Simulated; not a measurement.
**Ga: symmetry broken, then relaxed**

This session takes Ga and sets out to break the symmetry and see whether a relaxation comes back.

Computed with an electronic-structure code (DFT PBE, scalar-relativistic, plane waves, PAW, unless a step's input says otherwise).

3 further runs of the same task are left out: 1 that didn't finish, 2 set aside as unsound or not needed.

## (1) The starting structure

The structure is monoclinic, space group C2/c (No. 15). Conventional cell: a = 2.808 Å, b = 8.060 Å, c = 3.391 Å, α = 90.00°, β = 93.00°, γ = 90.00°. Around Ga (site symmetry 2) lie 8 Ga at 2.75 to 2.93 Å.

Structure file:

```
CELL_PARAMETERS angstrom
1.40397 -4.02978 -0.01212
1.40397 4.02978 -0.01212
-0.14841 0.00000 3.38747
ATOMIC_POSITIONS crystal
Ga 0.86595 0.13405 0.25000
Ga 0.13405 0.86595 0.75000
```

It is the result of an earlier relaxation at this level (volume 19.16 Å³/atom; gap on the mesh: none (metal)).

## (2) Zero of the scan

The input, input.yaml:

```yaml
crystal:
  lattice:
    - [1.4039707697, -4.0297821375, -0.0121204658]
    - [1.4039707697, 4.0297821375, -0.0121204658]
    - [-0.1484140779, 0.0, 3.3874657873]
  atoms:
    - { symbol: Ga, position: [0.8659499692, 0.1340500308, 0.25] }
    - { symbol: Ga, position: [0.1340500308, 0.8659499692, 0.75] }
basis:
  ecutwfc: 420
kpoints:
  mp_grid: { grid: [12, 12, 10] }
hamiltonian:
  xc: pbe
scf:
  occupations: { method: gaussian, width: 0.15 }
output:
  forces: true
  stress: true
  eigenvalues: true
```

Command:

```
$ dft run input.yaml --threads 1 --pin off --max-ram 2560MiB --backend cpu --events-out ev --progress --plain --runs-dir out
```

What it wrote, shortened:

```text
Warning: RAYON_NUM_THREADS=1 ignored (pool sized by the plan → 1); use --threads N
[...]
Pseudopotentials: kind: paw
Pseudopotential: Ga, paw, valence charge 13, recommended cutoff 420 eV (normal), Ga.paw
Functional definition: PBE
[...]
Crystal: 2 atoms, lattice volume = 38.316 Å³
Basis set: ecut = 420 eV, 747 PW (Γ), exchange–correlation on 60×60×48 points (8 copies of the dense FFT grid, shifted against one another)
Bands: 17, of which v1, the nominal top of the filled ones, is band 13 counted from 1 (12 counted from 0)
Symmetry: 4 space group operations
Space group: C2/c (ITA 15), of the structure as read, at distance tolerance 3.4e-5 Å
k-points: 398 of 1440
[...]
SCF iter   1: F=—  HF=-7566.010664 eV  |F-HF|=—  |Δ(HF+E_count)|=         —  Δρ=1.07e-3  dr2=5.05e-4  ethr=1.77e-3  ⟨swp⟩=5.1  Hψ=30034  notcnv=0
[...]
SCF iter   6: F=-7566.010275 eV  HF=-7566.010275 eV  |F-HF|=1.07e-7  |Δ(HF+E_count)|=   2.62e-7  Δρ=1.60e-5  dr2=5.47e-8  ethr=3.85e-10  ⟨swp⟩=3.2  Hψ=27565  notcnv=0
[...]
SCF converged after 6 iterations
Free energy (F): -7566.010275 eV
[...]
E sigma→0 (E₀):  -7566.005985 eV
Entropy (-TS):   -0.008580 eV (-4.290 meV/atom)
Fermi energy:    9.473411 eV
[...]
--- Forces (eV/Å), atoms counted from 1 ---
  atom   1  Ga     0.00000000     0.00923495    -0.00000000
  atom   2  Ga    -0.00000000    -0.00923495     0.00000000
[...]
--- Stress (GPa, compression-positive) ---
       -0.217892       0.000000      -0.378961
        0.000000       0.444007      -0.000000
       -0.378961      -0.000000       0.142174
  P = ⅓ Tr σ = 0.1228 GPa (1.228 kbar)
--- Band table (eV; the first three rows and the last of 398) ---
  k-point 0: bands = ["-5.6290", "-5.6216", "-5.5725", "-5.5668", "-5.3283", "-5.3239", "-5.2821", "-5.2786", "-5.2658", "-5.1454", "-1.5347", "7.6284", "7.9232", "10.9196", "14.6914", "18.6640", "19.4384"]
[...]
```

Wall time 10 s (1 thread of Arm Neoverse V2, shared host); peak memory 0.47 GiB.

The reference gives a free energy of -7566.0103 eV, pressure 0.12 GPa, largest force 0.009 eV/Å and gap on the mesh none (metal).

## (3) Breaking the symmetry

Atom 1 moved 1.20 Å. Displacements in the unstrained cell, with the mean shift removed:

```tsv
atom	ux (Å)	uy (Å)	uz (Å)
Ga1	-0.071	-0.041	0.594
Ga2	0.071	0.041	-0.594
```

## (4) Single point of the disturbed structure

input.yaml: that of step 2 with these lines changed.

```diff
@@ -6,4 +6,4 @@
   atoms:
-    - { symbol: Ga, position: [0.8659499692, 0.1340500308, 0.25] }
-    - { symbol: Ga, position: [0.1340500308, 0.8659499692, 0.75] }
+    - { symbol: Ga, position: [0.8550592438, 0.1131007673, 0.4253671634] }
+    - { symbol: Ga, position: [0.1449407562, 0.8868992327, 0.5746328366] }
 basis:
```

Command:

```
$ dft run input.yaml --threads 1 --pin off --max-ram 2560MiB --backend cpu --events-out ev --progress --plain --runs-dir out
```

What it wrote, shortened:

```text
Warning: RAYON_NUM_THREADS=1 ignored (pool sized by the plan → 1); use --threads N
[...]
[... 3 set-up lines as earlier in the session ...]
[...]
Crystal: 2 atoms, lattice volume = 38.316 Å³
Basis set: ecut = 420 eV, 747 PW (Γ), exchange–correlation on 60×60×48 points (8 copies of the dense FFT grid, shifted against one another)
Bands: 17, of which v1, the nominal top of the filled ones, is band 13 counted from 1 (12 counted from 0)
Symmetry: 2 space group operations
Space group: P-1 (ITA 2), of the structure as read, at distance tolerance 3.4e-5 Å
k-points: 724 of 1440
[...]
SCF iter   1: F=—  HF=-7565.035437 eV  |F-HF|=—  |Δ(HF+E_count)|=         —  Δρ=2.00e-3  dr2=1.03e-3  ethr=1.77e-3  ⟨swp⟩=5.0  Hψ=56029  notcnv=0
[...]
SCF iter   7: F=-7565.035469 eV  HF=-7565.035469 eV  |F-HF|=2.61e-9  |Δ(HF+E_count)|=   4.10e-8  Δρ=3.59e-6  dr2=9.65e-9  ethr=3.85e-10  ⟨swp⟩=4.4  Hψ=42902  notcnv=0
[...]
SCF converged after 7 iterations
Free energy (F): -7565.035469 eV
[...]
E sigma→0 (E₀):  -7565.032229 eV
Entropy (-TS):   -0.006481 eV (-3.241 meV/atom)
Fermi energy:    9.456893 eV
[...]
--- Forces (eV/Å), atoms counted from 1 ---
  atom   1  Ga     0.02302270     2.50136936    -1.14856966
  atom   2  Ga    -0.02302270    -2.50136936     1.14856966
[...]
--- Stress (GPa, compression-positive) ---
        9.353306      -1.461012      -0.020822
       -1.461011      35.247983      -5.448829
       -0.020822      -5.448828      -1.213743
  P = ⅓ Tr σ = 14.4625 GPa (144.625 kbar)
--- Band table (eV; the first three rows and the last of 724) ---
  k-point 0: bands = ["-6.3573", "-6.0706", "-5.9936", "-5.9170", "-5.8461", "-5.8221", "-5.6006", "-5.5944", "-5.5486", "-5.5397", "-1.9614", "6.6714", "8.4187", "11.5699", "13.7538", "18.4129", "18.9854"]
[...]
```

Run time: 19 s. Hardware: 1 thread of Arm Neoverse V2, shared host; peak memory 0.62 GiB.

## (5) Relaxation of the disturbed structure

input.yaml: that of step 4 with these lines changed.

```diff
@@ -20 +20,6 @@
   eigenvalues: true
+relax:
+  adjacent_minimum: "off"
+  f_tol: 0.01
+  max_steps: 80
+  cell: { stress_tol: 0.1 }
```

Command:

```
$ dft run input.yaml --threads 1 --pin off --max-ram 2560MiB --backend cpu --events-out ev --progress --plain --runs-dir out
```

What it wrote:

```text
Warning: RAYON_NUM_THREADS=1 ignored (pool sized by the plan → 1); use --threads N
Engine: dft, aarch64-unknown-linux-gnu
[... 3 set-up lines as earlier in the session ...]
  parameter kappa = 0.804
  parameter beta = 0.06672455060314922
  exchange = pbe_x(kappa = kappa, mu = beta*pi^2/3)
  correlation = pbe_c(beta = beta)
Crystal: 2 atoms, lattice volume = 38.316 Å³
Basis set: ecut = 420 eV, 747 PW (Γ), exchange–correlation on 60×60×48 points (8 copies of the dense FFT grid, shifted against one another)
Bands: 17, of which v1, the nominal top of the filled ones, is band 13 counted from 1 (12 counted from 0)
[... 2 set-up lines as earlier in the session ...]
k-points: 724 of 1440
Non-local potential: Ga, projectors of the file, l = 0: 2, l = 1: 2, l = 2: 3, l = 3: 1
PAW form: soft (Blöchl's): semilocal exchange-correlation on the pseudo side does not see the compensation charge
PAW one-centre angular grid: Ga, 590 points (default); XC on 64 Gauss nodes
Initial density: superposition of atomic densities (neutral atoms: chi_scale 0, normalization atom), corrected by the library's trained network
Initial wavefunctions: pseudopotential atomic-orbital guess
Functional: x = pbe(κ = 0.804, μ = 0.2195149727645171), c = pbe(β = 0.06672455060314922)
SCF iter   1: F=—  HF=-7565.035437 eV  |F-HF|=—  |Δ(HF+E_count)|=         —  Δρ=2.00e-3  dr2=1.03e-3  ethr=1.77e-3  ⟨swp⟩=5.0  Hψ=56029  notcnv=0
preconditioner: auto → Kerker (q_TF=auto, 2.558 Å⁻¹)  [metal: Δε(μ)=0.023 eV  Ē_g=17.536 eV  σ=0.150 eV  W_gap=0.09  n_scr=12 (ndim 8)  ℏωp=30.6 eV  f_vac=0.000  D(μ)=0.57/eV (n_scr^D=2)]
SCF iter   2: F=—  HF=-7565.035528 eV  |F-HF|=—  |Δ(HF+E_count)|=   9.06e-5  Δρ=1.21e-3  dr2=4.10e-4  ethr=3.96e-6  ⟨swp⟩=2.2  Hψ=22240  notcnv=0
SCF iter   3: F=—  HF=-7565.035480 eV  |F-HF|=—  |Δ(HF+E_count)|=   4.77e-5  Δρ=2.91e-4  dr2=3.74e-5  ethr=1.58e-6  ⟨swp⟩=3.0  Hψ=21755  notcnv=0
SCF iter   4: F=—  HF=-7565.035471 eV  |F-HF|=—  |Δ(HF+E_count)|=   8.91e-6  Δρ=1.34e-4  dr2=1.10e-5  ethr=1.44e-7  ⟨swp⟩=2.0  Hψ=20218  notcnv=0
SCF iter   5: F=—  HF=-7565.035470 eV  |F-HF|=—  |Δ(HF+E_count)|=   1.88e-6  Δρ=5.25e-5  dr2=1.11e-6  ethr=4.24e-8  ⟨swp⟩=2.0  Hψ=21661  notcnv=0
SCF iter   6: F=—  HF=-7565.035469 eV  |F-HF|=—  |Δ(HF+E_count)|=   3.24e-7  Δρ=1.86e-5  dr2=1.49e-7  ethr=4.25e-9  ⟨swp⟩=2.0  Hψ=21641  notcnv=0
SCF iter   7: F=-7565.035469 eV  HF=-7565.035469 eV  |F-HF|=2.61e-9  |Δ(HF+E_count)|=   4.10e-8  Δρ=3.59e-6  dr2=9.65e-9  ethr=3.85e-10  ⟨swp⟩=4.4  Hψ=42882  notcnv=0
SCF 1 converged in 7 iterations: F = -7565.035469 eV  dr2 = 9.65e-9
relax step   1: F+E_penalty+E_count = -7565.03546923 eV  Δ(F+E_penalty+E_count) = +0.000e0 eV  max|allowed force component| = 2.501e0 eV/Å  Δτ_max = 0.0000 Å  P = +14.463 GPa  Ω = 38.316 Å³  (7 SCF iters, dr2 threshold 1.00e-7 eV, accepted)
Crystal: 2 atoms, lattice volume = 39.451 Å³
Basis set: ecut = 420 eV, 765 PW (Γ), exchange–correlation on 60×60×48 points (8 copies of the dense FFT grid, shifted against one another)
Initial density: handed on by an earlier stage of this run
Initial wavefunctions: those handed on with the density
iter 1 solved again at ethr=7.46e-5 eV; its pass at ethr=3.10e-3 eV (dr2=1.94e-2 eV) is discarded
SCF iter   1: F=—  HF=-7565.550989 eV  |F-HF|=—  |Δ(HF+E_count)|=         —  Δρ=7.46e-3  dr2=1.91e-2  ethr=7.46e-5  ⟨swp⟩=1.5  Hψ=92713  notcnv=0
preconditioner: auto → Kerker (q_TF=auto, 2.545 Å⁻¹)  [metal: Δε(μ)=0.003 eV  Ē_g=17.228 eV  σ=0.150 eV  W_gap=0.01  n_scr=12 (ndim 8)  ℏωp=30.1 eV  f_vac=0.000  D(μ)=0.70/eV (n_scr^D=2)]
SCF iter   2: F=—  HF=-7565.547786 eV  |F-HF|=—  |Δ(HF+E_count)|=   3.20e-3  Δρ=4.29e-3  dr2=7.73e-3  ethr=7.35e-5  ⟨swp⟩=1.0  Hψ=12308  notcnv=0
SCF iter   3: F=—  HF=-7565.545987 eV  |F-HF|=—  |Δ(HF+E_count)|=   1.80e-3  Δρ=8.57e-4  dr2=3.88e-4  ethr=2.97e-5  ⟨swp⟩=2.3  Hψ=21171  notcnv=0
SCF iter   4: F=—  HF=-7565.545833 eV  |F-HF|=—  |Δ(HF+E_count)|=   1.54e-4  Δρ=7.00e-4  dr2=1.60e-4  ethr=1.49e-6  ⟨swp⟩=3.2  Hψ=27892  notcnv=0
SCF iter   5: F=—  HF=-7565.545786 eV  |F-HF|=—  |Δ(HF+E_count)|=   4.62e-5  Δρ=1.65e-4  dr2=2.16e-5  ethr=6.14e-7  ⟨swp⟩=2.0  Hψ=20946  notcnv=0
SCF iter   6: F=—  HF=-7565.545781 eV  |F-HF|=—  |Δ(HF+E_count)|=   4.83e-6  Δρ=8.07e-5  dr2=3.18e-6  ethr=8.30e-8  ⟨swp⟩=2.9  Hψ=21930  notcnv=0
SCF iter   7: F=-7565.545781 eV  HF=-7565.545781 eV  |F-HF|=9.64e-8  |Δ(HF+E_count)|=   8.92e-8  Δρ=2.30e-5  dr2=1.82e-7  ethr=7.69e-10  ⟨swp⟩=5.4  Hψ=77370  notcnv=0
SCF 2 converged in 7 iterations: F = -7565.545781 eV  dr2 = 1.82e-7
relax step   2: F+E_penalty+E_count = -7565.54578126 eV  Δ(F+E_penalty+E_count) = -5.103e-1 eV  max|allowed force component| = 6.979e-1 eV/Å  Δτ_max = 0.0643 Å  P = +6.273 GPa  Ω = 39.451 Å³  energy of the carried Pulay correction = -3.747e-4 eV  (7 SCF iters, dr2 threshold 2.00e-7 eV, accepted)
Crystal: 2 atoms, lattice volume = 39.967 Å³
Basis set: ecut = 420 eV, 777 PW (Γ), exchange–correlation on 60×60×48 points (8 copies of the dense FFT grid, shifted against one another)
iter 1 solved again at ethr=6.87e-5 eV; its pass at ethr=3.10e-3 eV (dr2=1.79e-2 eV) is discarded
SCF iter   1: F=—  HF=-7565.739019 eV  |F-HF|=—  |Δ(HF+E_count)|=         —  Δρ=7.32e-3  dr2=1.77e-2  ethr=6.87e-5  ⟨swp⟩=2.1  Hψ=99451  notcnv=0
preconditioner: auto → Kerker (q_TF=auto, 2.540 Å⁻¹)  [metal: Δε(μ)=0.011 eV  Ē_g=16.988 eV  σ=0.150 eV  W_gap=0.04  n_scr=12 (ndim 8)  ℏωp=29.9 eV  f_vac=0.000  D(μ)=0.84/eV (n_scr^D=2)]
SCF iter   2: F=—  HF=-7565.736727 eV  |F-HF|=—  |Δ(HF+E_count)|=   2.29e-3  Δρ=4.57e-3  dr2=8.22e-3  ethr=6.82e-5  ⟨swp⟩=1.0  Hψ=12407  notcnv=0
SCF iter   3: F=—  HF=-7565.735296 eV  |F-HF|=—  |Δ(HF+E_count)|=   1.43e-3  Δρ=6.93e-4  dr2=1.77e-4  ethr=3.16e-5  ⟨swp⟩=3.0  Hψ=22017  notcnv=0
SCF iter   4: F=—  HF=-7565.735156 eV  |F-HF|=—  |Δ(HF+E_count)|=   1.40e-4  Δρ=7.32e-4  dr2=1.40e-4  ethr=6.80e-7  ⟨swp⟩=3.6  Hψ=28492  notcnv=0
SCF iter   5: F=—  HF=-7565.735122 eV  |F-HF|=—  |Δ(HF+E_count)|=   3.39e-5  Δρ=2.79e-4  dr2=2.24e-5  ethr=5.40e-7  ⟨swp⟩=2.6  Hψ=25633  notcnv=0
SCF iter   6: F=—  HF=-7565.735117 eV  |F-HF|=—  |Δ(HF+E_count)|=   5.53e-6  Δρ=1.44e-4  dr2=5.89e-6  ethr=8.60e-8  ⟨swp⟩=2.0  Hψ=19554  notcnv=0
SCF iter   7: F=—  HF=-7565.735117 eV  |F-HF|=—  |Δ(HF+E_count)|=   1.13e-7  Δρ=2.09e-5  dr2=2.10e-7  ethr=7.69e-10  ⟨swp⟩=6.3  Hψ=85831  notcnv=0
SCF iter   8: F=-7565.735117 eV  HF=-7565.735117 eV  |F-HF|=5.95e-10  |Δ(HF+E_count)|=   6.75e-8  Δρ=8.09e-6  dr2=2.43e-8  ethr=7.69e-10  ⟨swp⟩=5.0  Hψ=45685  notcnv=0
SCF 3 converged in 8 iterations: F = -7565.735117 eV  dr2 = 2.43e-8
relax step   3: F+E_penalty+E_count = -7565.73511671 eV  Δ(F+E_penalty+E_count) = -1.893e-1 eV  max|allowed force component| = 7.472e-1 eV/Å  Δτ_max = 0.0708 Å  P = +2.352 GPa  Ω = 39.967 Å³  energy of the carried Pulay correction = -5.412e-4 eV  (8 SCF iters, dr2 threshold 2.00e-7 eV, accepted)
[... from here on, the SCF cycles and remarks between the steps are left out ...]
relax step   4: F+E_penalty+E_count = -7565.87114493 eV  Δ(F+E_penalty+E_count) = -1.360e-1 eV  max|allowed force component| = 2.831e-1 eV/Å  Δτ_max = 0.1091 Å  P = +1.652 GPa  Ω = 38.520 Å³  energy of the carried Pulay correction = -6.812e-5 eV  (7 SCF iters, dr2 threshold 2.00e-7 eV, accepted)
relax step   5: F+E_penalty+E_count = -7565.96648045 eV  Δ(F+E_penalty+E_count) = -9.534e-2 eV  max|allowed force component| = 1.722e-1 eV/Å  Δτ_max = 0.2000 Å  P = +1.161 GPa  Ω = 37.677 Å³  energy of the carried Pulay correction = +2.158e-4 eV  (8 SCF iters, dr2 threshold 2.00e-7 eV, accepted)
relax step   6: F+E_penalty+E_count = -7565.99652801 eV  Δ(F+E_penalty+E_count) = -3.005e-2 eV  max|allowed force component| = 9.936e-2 eV/Å  Δτ_max = 0.1913 Å  P = +1.177 GPa  Ω = 37.404 Å³  energy of the carried Pulay correction = +3.090e-4 eV  (7 SCF iters, dr2 threshold 2.00e-7 eV, accepted)
relax step   7: F+E_penalty+E_count = -7566.01137536 eV  Δ(F+E_penalty+E_count) = -1.485e-2 eV  max|allowed force component| = 8.936e-3 eV/Å  Δτ_max = 0.0309 Å  P = +0.233 GPa  Ω = 38.103 Å³  energy of the carried Pulay correction = +7.151e-5 eV  (7 SCF iters, dr2 threshold 2.00e-7 eV, accepted)
relax step   8: F+E_penalty+E_count = -7566.01261443 eV  Δ(F+E_penalty+E_count) = -1.239e-3 eV  max|allowed force component| = 8.363e-3 eV/Å  Δτ_max = 0.0489 Å  P = -0.092 GPa  Ω = 38.343 Å³  energy of the carried Pulay correction = -9.202e-6 eV  (6 SCF iters, dr2 threshold 2.00e-7 eV, accepted)
relax step   9: F+E_penalty+E_count = -7566.01345379 eV  Δ(F+E_penalty+E_count) = -8.394e-4 eV  max|allowed force component| = 1.267e-2 eV/Å  Δτ_max = 0.0287 Å  P = +0.004 GPa  Ω = 38.236 Å³  energy of the carried Pulay correction = +2.686e-5 eV  (5 SCF iters, dr2 threshold 2.00e-7 eV, accepted)
relax step  10: F+E_penalty+E_count = -7566.01346604 eV  Δ(F+E_penalty+E_count) = -1.225e-5 eV  max|allowed force component| = 8.148e-3 eV/Å  Δτ_max = 0.0070 Å  P = +0.028 GPa  Ω = 38.241 Å³  energy of the carried Pulay correction = +2.530e-5 eV  (5 SCF iters, dr2 threshold 1.34e-7 eV, accepted)
relax step  11: F+E_penalty+E_count = -7566.01369937 eV  Δ(F+E_penalty+E_count) = -2.333e-4 eV  max|allowed force component| = 9.468e-4 eV/Å  Δτ_max = 0.0019 Å  P = -0.019 GPa  Ω = 38.260 Å³  energy of the carried Pulay correction = +1.880e-5 eV  (3 SCF iters, dr2 threshold 1.26e-7 eV, accepted)
relax step  12: F+E_penalty+E_count = -7566.01623971 eV  Δ(F+E_penalty+E_count) = -2.540e-3 eV  max|allowed force component| = 9.256e-4 eV/Å  Δτ_max = 0.0000 Å  P = +0.132 GPa  Ω = 38.260 Å³  stress off target by 3.87e-1 GPa  SCF on the basis re-selected at this cell (its energy is not comparable with the rows above)  (8 SCF iters)
basis re-selected at this cell: Δ(F+E_penalty+E_count) = -2.540e-3 eV, ΔP = +0.151 GPa vs the last step (what re-selecting the basis moved, of the pressure what is left beyond the Pulay correction that the steps carried, after the strain that the cell walked since its last selection, with what the two solves' SCF thresholds leave and, on support functions, any second-order correction that the steps lacked; it is no measure of the basis error at this ecutwfc). The dense FFT grid was sized anew with the basis: this SCF ran on 32×32×20 points, the steps before it on 30×30×24, so part of this shift can come from that change (see relax.cell in the input reference). This SCF's stress stands 3.87e-1 GPa from its target on what of the cell is left free (relax.cell.stress_tol is 1.00e-1 GPa) and its largest allowed force component is 9.26e-4 eV/Å (relax.f_tol is 1.00e-2 eV/Å): not within both, so this SCF does not close the relaxation
Crystal: 2 atoms, lattice volume = 38.339 Å³
Basis set: ecut = 420 eV, 753 PW (Γ), exchange–correlation on 64×64×40 points (8 copies of the dense FFT grid, shifted against one another)
iter 1 solved again at ethr=2.29e-7 eV; its pass at ethr=3.10e-3 eV (dr2=5.95e-5 eV) is discarded
SCF iter   1: F=—  HF=-7566.016479 eV  |F-HF|=—  |Δ(HF+E_count)|=         —  Δρ=3.84e-4  dr2=5.84e-5  ethr=2.29e-7  ⟨swp⟩=2.0  Hψ=77475  notcnv=0
preconditioner: auto → Kerker (q_TF=auto, 2.557 Å⁻¹)  [metal: Δε(μ)=0.003 eV  Ē_g=17.025 eV  σ=0.150 eV  W_gap=0.01  n_scr=12 (ndim 8)  ℏωp=30.6 eV  f_vac=0.000  D(μ)=0.64/eV (n_scr^D=2)]
SCF iter   2: F=—  HF=-7566.016473 eV  |F-HF|=—  |Δ(HF+E_count)|=   5.46e-6  Δρ=2.52e-4  dr2=2.76e-5  ethr=2.25e-7  ⟨swp⟩=1.0  Hψ=12308  notcnv=0
SCF iter   3: F=—  HF=-7566.016470 eV  |F-HF|=—  |Δ(HF+E_count)|=   3.21e-6  Δρ=4.67e-5  dr2=4.74e-7  ethr=1.06e-7  ⟨swp⟩=2.3  Hψ=17387  notcnv=0
SCF iter   4: F=-7566.016470 eV  HF=-7566.016470 eV  |F-HF|=4.20e-9  |Δ(HF+E_count)|=   4.26e-7  Δρ=2.62e-5  dr2=1.45e-7  ethr=7.69e-10  ⟨swp⟩=5.9  Hψ=60567  notcnv=0
SCF 13 converged in 4 iterations: F = -7566.016470 eV  dr2 = 1.45e-7
relax step  13: F+E_penalty+E_count = -7566.01646964 eV  Δ(F+E_penalty+E_count) = -2.299e-4 eV  max|allowed force component| = 5.736e-3 eV/Å  Δτ_max = 0.0026 Å  P = +0.016 GPa  Ω = 38.339 Å³  energy of the carried Pulay correction = -2.706e-5 eV  (4 SCF iters, dr2 threshold 2.00e-7 eV, accepted)
Step cancelled. What follows is not a result of the run: it is the report of the last solve that finished, which converged after 4 SCF iterations.
Free energy (F): -7566.016470 eV
Harris-Foulkes:  -7566.016470 eV  (|F-HF|=4.20e-9)
Internal energy: -7566.009304 eV  (E = F + TS)
E sigma→0 (E₀):  -7566.012887 eV
Entropy (-TS):   -0.007165 eV (-3.583 meV/atom)
Fermi energy:    9.421390 eV
--- Per-component energies (eV) ---
  E_band       = -76.903673
  E_kinetic    = 229.250778
  E_local      = -3622.033301  (includes V_loc(G=0)·N_el)
  E_nonlocal   = 844.456669
  E_hartree    = 1699.606020
  E_xc         = -138.685245
  E_vxc        = -116.184129  (∫ρ·V_xc dr)
  E_paw        = -3971.246224  (= ΣΔE_a)
  E_vpaw       = -811.617839  (= ΣTr[D̂ρ^β])
  E_aug_tail   = -0.000208  (compensation charges beyond the density's cutoff)
  E_ewald      = -2607.357792
  E_smearing   = -0.007165  (= −TS)
  E_closure    = -0.000000  (closes the sum)
  Σ components = -7566.016470   (vs F -7566.016470, Δ=0.00e0)
--- Forces (eV/Å), atoms counted from 1 ---
  atom   1  Ga     0.00037279     0.00573637     0.00021747
  atom   2  Ga    -0.00037279    -0.00573637    -0.00021747
  max |Σ_I F_I| component: 0.00e0 eV/Å
--- Stress (GPa, compression-positive) ---
        0.063202      -0.050475       0.044365
       -0.050466      -0.090909      -0.023384
        0.044365      -0.023384      -0.072016
  P = ⅓ Tr σ = -0.0332 GPa (-0.332 kbar)
--- Band table (eV; the first three rows and the last of 724) ---
  k-point 0: bands = ["-5.6045", "-5.5536", "-5.5097", "-5.4632", "-5.3677", "-5.2883", "-5.2416", "-5.2376", "-5.2149", "-5.1685", "-1.5048", "5.6259", "6.1107", "14.5884", "18.1022", "18.3265", "19.1753"]
  k-point 1: bands = ["-5.5875", "-5.5480", "-5.5078", "-5.4591", "-5.3571", "-5.2931", "-5.2643", "-5.2210", "-5.2150", "-5.1874", "-1.3327", "5.7516", "6.3077", "12.7112", "18.4944", "18.9550", "19.3347"]
  k-point 2: bands = ["-5.5612", "-5.5375", "-5.4859", "-5.4446", "-5.3295", "-5.3069", "-5.2924", "-5.2364", "-5.2139", "-5.2088", "-0.8135", "6.0830", "6.8908", "10.1111", "16.4194", "17.3060", "18.9862"]
  k-point 723: bands = ["-5.5502", "-5.5501", "-5.4853", "-5.4852", "-5.3036", "-5.3035", "-5.2450", "-5.2447", "-5.1969", "-5.1968", "4.0859", "4.1014", "5.5145", "5.5187", "17.6647", "17.6969", "20.9208"]
End of that report.
Error: SIGTERM received: cancelled by the caller after 13 completed ionic steps
```

Wall time 5.5 min (1 thread of Arm Neoverse V2, shared host).

It was stopped at the time limit.

## (6) Breaking the symmetry

All atoms moved at random, sigma 0.02 Å a component. Displacements in the unstrained cell, with the mean shift removed:

```tsv
atom	ux (Å)	uy (Å)	uz (Å)
Ga1	0.005	0.003	0.018
Ga2	-0.005	-0.003	-0.018
```

(Part 1 of 2 ends here.)
